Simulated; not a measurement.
# C₂H₉GaS: inputs that go wrong

Aim: try 3 inputs for C₂H₉GaS as typed, read how each ends, and find what has to change.

Program: an electronic-structure code, Gaussian basis. Level of theory: the settings change from run to run. These are calculated values, not measurements.

### Step 1. The relaxed structure

The geometry comes from an earlier relaxation with PBE0-D4 in a triple-zeta def2 set; it is a stationary point, not always the lowest conformer.

SMILES `C[S+](C)[GaH3-]`, 13 atoms, charge 0, spin multiplicity 1.

Atoms are counted from 1 here; the program's logs count them from 0.

Bond lengths: C1–S2 1.794 Å, C1–H5 1.090 Å, C1–H6 1.091 Å, C1–H7 1.090 Å, S2–C3 1.794 Å, S2–Ga4 2.483 Å, C3–H8 1.091 Å, C3–H9 1.090 Å, C3–H10 1.090 Å, Ga4–H11 1.587 Å, Ga4–H12 1.577 Å, Ga4–H13 1.577 Å. Angles: S2–C1–H5 110.0°, S2–C1–H6 110.0°, S2–C1–H7 107.0°, H5–C1–H6 110.9°, H5–C1–H7 109.5°, H6–C1–H7 109.3°, C1–S2–C3 100.5°, C1–S2–Ga4 100.1°, C3–S2–Ga4 100.1°, S2–C3–H8 110.0°, S2–C3–H9 110.0°, S2–C3–H10 107.0°, H8–C3–H9 110.9°, H8–C3–H10 109.3°, H9–C3–H10 109.5°, S2–Ga4–H11 95.0°, S2–Ga4–H12 98.8°, S2–Ga4–H13 98.8° and more.

### Step 2. Attempt 1

File in.yaml:

```yaml
crystal:
  periodic: [false, false, false]
  atoms:
    - {symbol: C, position_ang: [-0.628194, 3.502499, -0.990203]}
    - {symbol: S, position_ang: [0.911371, -0.003844, -1.947723]}
    - {symbol: C, position_ang: [3.555551, -0.442482, 0.950076]}
    - {symbol: Ga, position_ang: [-3.046468, -3.311322, -0.148272]}
    - {symbol: H, position_ang: [1.038276, 5.214598, -1.199614]}
    - {symbol: H, position_ang: [-1.508174, 3.430165, 1.240753]}
    - {symbol: H, position_ang: [-2.412552, 3.928377, -2.533742]}
    - {symbol: H, position_ang: [2.463472, -0.320381, 3.083128]}
    - {symbol: H, position_ang: [5.261555, 1.232941, 0.763208]}
    - {symbol: H, position_ang: [4.534211, -2.614591, 0.682129]}
    - {symbol: H, position_ang: [-3.191981, -1.899988, 3.042000]}
    - {symbol: H, position_ang: [-5.530511, -2.446193, -2.411230]}
    - {symbol: H, position_ang: [-1.401677, -6.346118, -0.498172]}
basis:
  gaussian: {orbitals: aug-cc-pVTZ, final_grid: {core_spheres: 8, valence_spheres: 7, degree: 23}}
hamiltonian: {xc: {name: rPW86-PBE}, dispersion: d4}
accuracy: high
scf: {lower_state_search: light}
```

Started as:

```bash
$ dft run in.yaml --threads 4 --pin off --events-out ev --progress --plain --max-ram 10444MiB
```

The log of the run:

```text
Functional definition: rPW86-PBE
  name "rPW86-PBE"
  cite "Murray, Lee & Langreth, J. Chem. Theory Comput. 5, 2754 (2009) doi:10.1021/ct900365q"
  cite "Perdew, Burke & Ernzerhof, Phys. Rev. Lett. 77, 3865 (1996) doi:10.1103/PhysRevLett.77.3865"
  parent pbe
  exchange = rpw86_x
  correlation = pbe_c
6641 factors; integrals over basis functions are off by at most 7.8e-8 eV
mean field evaluation 1: about -65368.4701 eV, gradient 8.0e1 eV
mean field evaluation 2: about -63926.1215 eV, gradient 2.7e2 eV
mean field evaluation 4: about -65348.4187 eV, gradient 8.0e1 eV
mean field evaluation 8: about -65426.0714 eV, gradient 1.9e1 eV
mean field evaluation 16: about -65431.2513 eV, gradient 9.0e-2 eV
mean field evaluation 32: about -65431.2596 eV, gradient 3.9e-6 eV
mean field evaluation 64: about -65431.2397 eV, gradient 5.6e-1 eV
mean field evaluation 96: about -65431.2524 eV, gradient 1.8e-1 eV
mean field evaluation 128: about -65427.1789 eV, gradient 1.2e1 eV
mean field evaluation 160: about -65431.2428 eV, gradient 1.0e0 eV
Error: SIGTERM received: run cancelled behind 189 evaluations of the mean field
```

It took 91 s on 4 threads of Arm Neoverse V1, shared host.

**Diagnosis.** The run hit its time limit. The geometry is stretched to more than twice its size. The shortest distance is 2.40 Å (C3–H10), against 1.09 Å in the relaxed molecule. Fix: use the relaxed coordinates.

### Step 3. Attempt 2

File in.yaml:

```yaml
crystal:
  periodic: [true, true, true]
  atoms:
    - {symbol: C, position_ang: [-0.285543, 1.592045, -0.450092]}
    - {symbol: S, position_ang: [0.414259, -0.001747, -0.885329]}
    - {symbol: C, position_ang: [1.616160, -0.201128, 0.431853]}
    - {symbol: Ga, position_ang: [-1.384758, -1.505147, -0.067397]}
    - {symbol: H, position_ang: [0.471944, 2.370272, -0.545279]}
    - {symbol: H, position_ang: [-0.685533, 1.559166, 0.563979]}
    - {symbol: H, position_ang: [-1.096614, 1.785626, -1.151701]}
    - {symbol: H, position_ang: [1.119760, -0.145628, 1.401422]}
    - {symbol: H, position_ang: [2.391616, 0.560428, 0.346913]}
    - {symbol: H, position_ang: [2.061005, -1.188451, 0.310059]}
    - {symbol: H, position_ang: [-1.450900, -0.863631, 1.382727]}
    - {symbol: H, position_ang: [-2.513869, -1.111906, -1.096013]}
    - {symbol: H, position_ang: [-0.637126, -2.884599, -0.226442]}
basis:
  gaussian: {orbitals: def2-mTZVPP}
hamiltonian: {xc: {name: BHLYP}, pseudopotentials: {relativity: scalar}}
```

Same command.

The log of the run:

```text
Error: YAML parse error: error: line 2 column 3: crystal: missing field `lattice` (a structure is typed as `lattice` and `atoms`, a molecule's as `atoms` in Å alone, or read from a run's directory, `checkpoint`)
 --> <input>:2:3
  |
1 | crystal:
2 |   periodic: [true, true, true]
  |   ^ crystal: missing field `lattice` (a structure is typed as `lattice` and `atoms`, a molecule's as `atoms` in Å alone, or read from a run's directory, `checkpoint`)
3 |   atoms:
4 |     - {symbol: C, position_ang: [-0.285543, 1.592045, -0.450092]}
  |
```

Wall time 0.05 s (4 threads of Arm Neoverse V1, shared host).

**Diagnosis.** Refused before any calculation. The molecule is marked periodic without a cell. To mend it, set periodic to false, or give a lattice.

### Step 4. Attempt 3

File in.yaml:

```yaml
crystal:
  periodic: [false, false, false]
  atoms:
    - {symbol: C, position_ang: [-0.538489, 2.994348, -0.838640]}
    - {symbol: S, position_ang: [0.748799, -0.047415, -1.710645]}
    - {symbol: C, position_ang: [3.150944, -0.361835, 0.789809]}
    - {symbol: Ga, position_ang: [-2.620804, -2.893495, -0.067098]}
    - {symbol: H, position_ang: [0.862746, 4.524745, -0.996691]}
    - {symbol: H, position_ang: [-1.252819, 2.957063, 1.005117]}
    - {symbol: H, position_ang: [-2.089418, 3.347195, -2.247341]}
    - {symbol: H, position_ang: [2.138930, -0.344016, 2.612647]}
    - {symbol: H, position_ang: [4.499805, 1.114032, 0.722279]}
    - {symbol: H, position_ang: [3.984979, -2.158551, 0.646992]}
    - {symbol: H, position_ang: [-2.891244, -1.571124, 2.565531]}
    - {symbol: H, position_ang: [-4.700498, -2.170449, -2.053624]}
    - {symbol: H, position_ang: [-1.267704, -5.480202, -0.475849]}
basis:
  gaussian: {orbitals: def2-SVPD}
total_charge: -1
magnetization: {spin_polarized: true, initial_magnetization: 1}
hamiltonian: {xc: {name: PBE}}
output: {forces: true}
```

Same command.

The log of the run, cut to the lines that bear on the results:

```text
Functional definition: PBE
  name "PBE"
  cite "Perdew, Burke & Ernzerhof, Phys. Rev. Lett. 77, 3865 (1996) doi:10.1103/PhysRevLett.77.3865"
  parent pbe
[...]
1599 factors; their error is unknown
[...]
mean field -65375.64196082 eV, -2402.5105288586 hartree, gradient 2.9e-6 eV, S^2 3.187562; 12 other end points of the search recorded, 0 dependent functions left out
[...]
reference -65375.64204812 eV, -2402.5105320666 hartree; 35, 34 occupied and 142, 143 virtual orbitals, 1599 factors
Total energy: -65375.64204812 eV, -2402.5105320666 hartree
Atom 0 at    -0.538489     2.994348    -0.838640 Å, force    -0.608003     1.209769     0.617094 eV/Å
Atom 1 at     0.748799    -0.047415    -1.710645 Å, force     0.085336     0.431257     0.584372 eV/Å
Atom 2 at     3.150944    -0.361835     0.789809 Å, force     1.067927    -0.441368     1.167340 eV/Å
Atom 3 at    -2.620804    -2.893495    -0.067098 Å, force    -0.035121    -0.510177    -0.807952 eV/Å
Atom 4 at     0.862746     4.524745    -0.996691 Å, force    -1.590833    -1.610490     0.241679 eV/Å
Atom 5 at    -1.252819     2.957063     1.005117 Å, force     0.921970     0.152111    -2.493616 eV/Å
Atom 6 at    -2.089418     3.347195    -2.247341 Å, force     1.470214    -0.267201     1.460928 eV/Å
Atom 7 at     2.138930    -0.344016     2.612647 Å, force     1.244036    -0.023530    -1.995275 eV/Å
Atom 8 at     4.499805     1.114032     0.722279 Å, force    -1.654438    -2.016607     0.194762 eV/Å
Atom 9 at     3.984979    -2.158551     0.646992 Å, force    -1.010407     2.508473     0.276156 eV/Å
Atom 10 at    -2.891244    -1.571124     2.565531 Å, force    -0.003667     0.005291    -0.007270 eV/Å
Atom 11 at    -4.700498    -2.170449    -2.053624 Å, force     0.489382    -0.150560     0.571351 eV/Å
Atom 12 at    -1.267704    -5.480202    -0.475849 Å, force    -0.376396     0.713030     0.190430 eV/Å
Dipole moment:    -1.612144    -1.594908     0.421890 e Å
```

Wall time 50 s (4 threads of Arm Neoverse V1, shared host); peak memory 0.57 GiB.

Diagnosis: The run converged, but a converged run isn't a right one. The coordinates are in bohr but typed as ångström. The shortest distance is 1.98 Å (C1–H6), against 1.09 Å in the relaxed molecule. It also asks for charge -1 and multiplicity 2, another species or state than the molecule above. Its energy is no property of the relaxed molecule. Cure: take the coordinates from the file in ångström, and set charge and spin to those of the species named.

### Step 5. How the tries ended

| attempt | level | ended | cause | time |
| --- | --- | --- | --- | --- |
| 1 | rPW86-PBE/aug-cc-pVTZ | timeout | the geometry is stretched to more than twice its size | 91 s |
| 2 | BHLYP/def2-mTZVPP | refused | the molecule is marked periodic without a cell | 0.05 s |
| 3 | PBE/def2-SVPD | converged | the coordinates are in bohr but typed as ångström | 50 s |

1 timeout, 1 refused, 1 converged. A refusal costs next to no computing time. The dangerous case is the input that converges on a wrong geometry, charge, spin, basis or grid: often only a look at the input shows it.
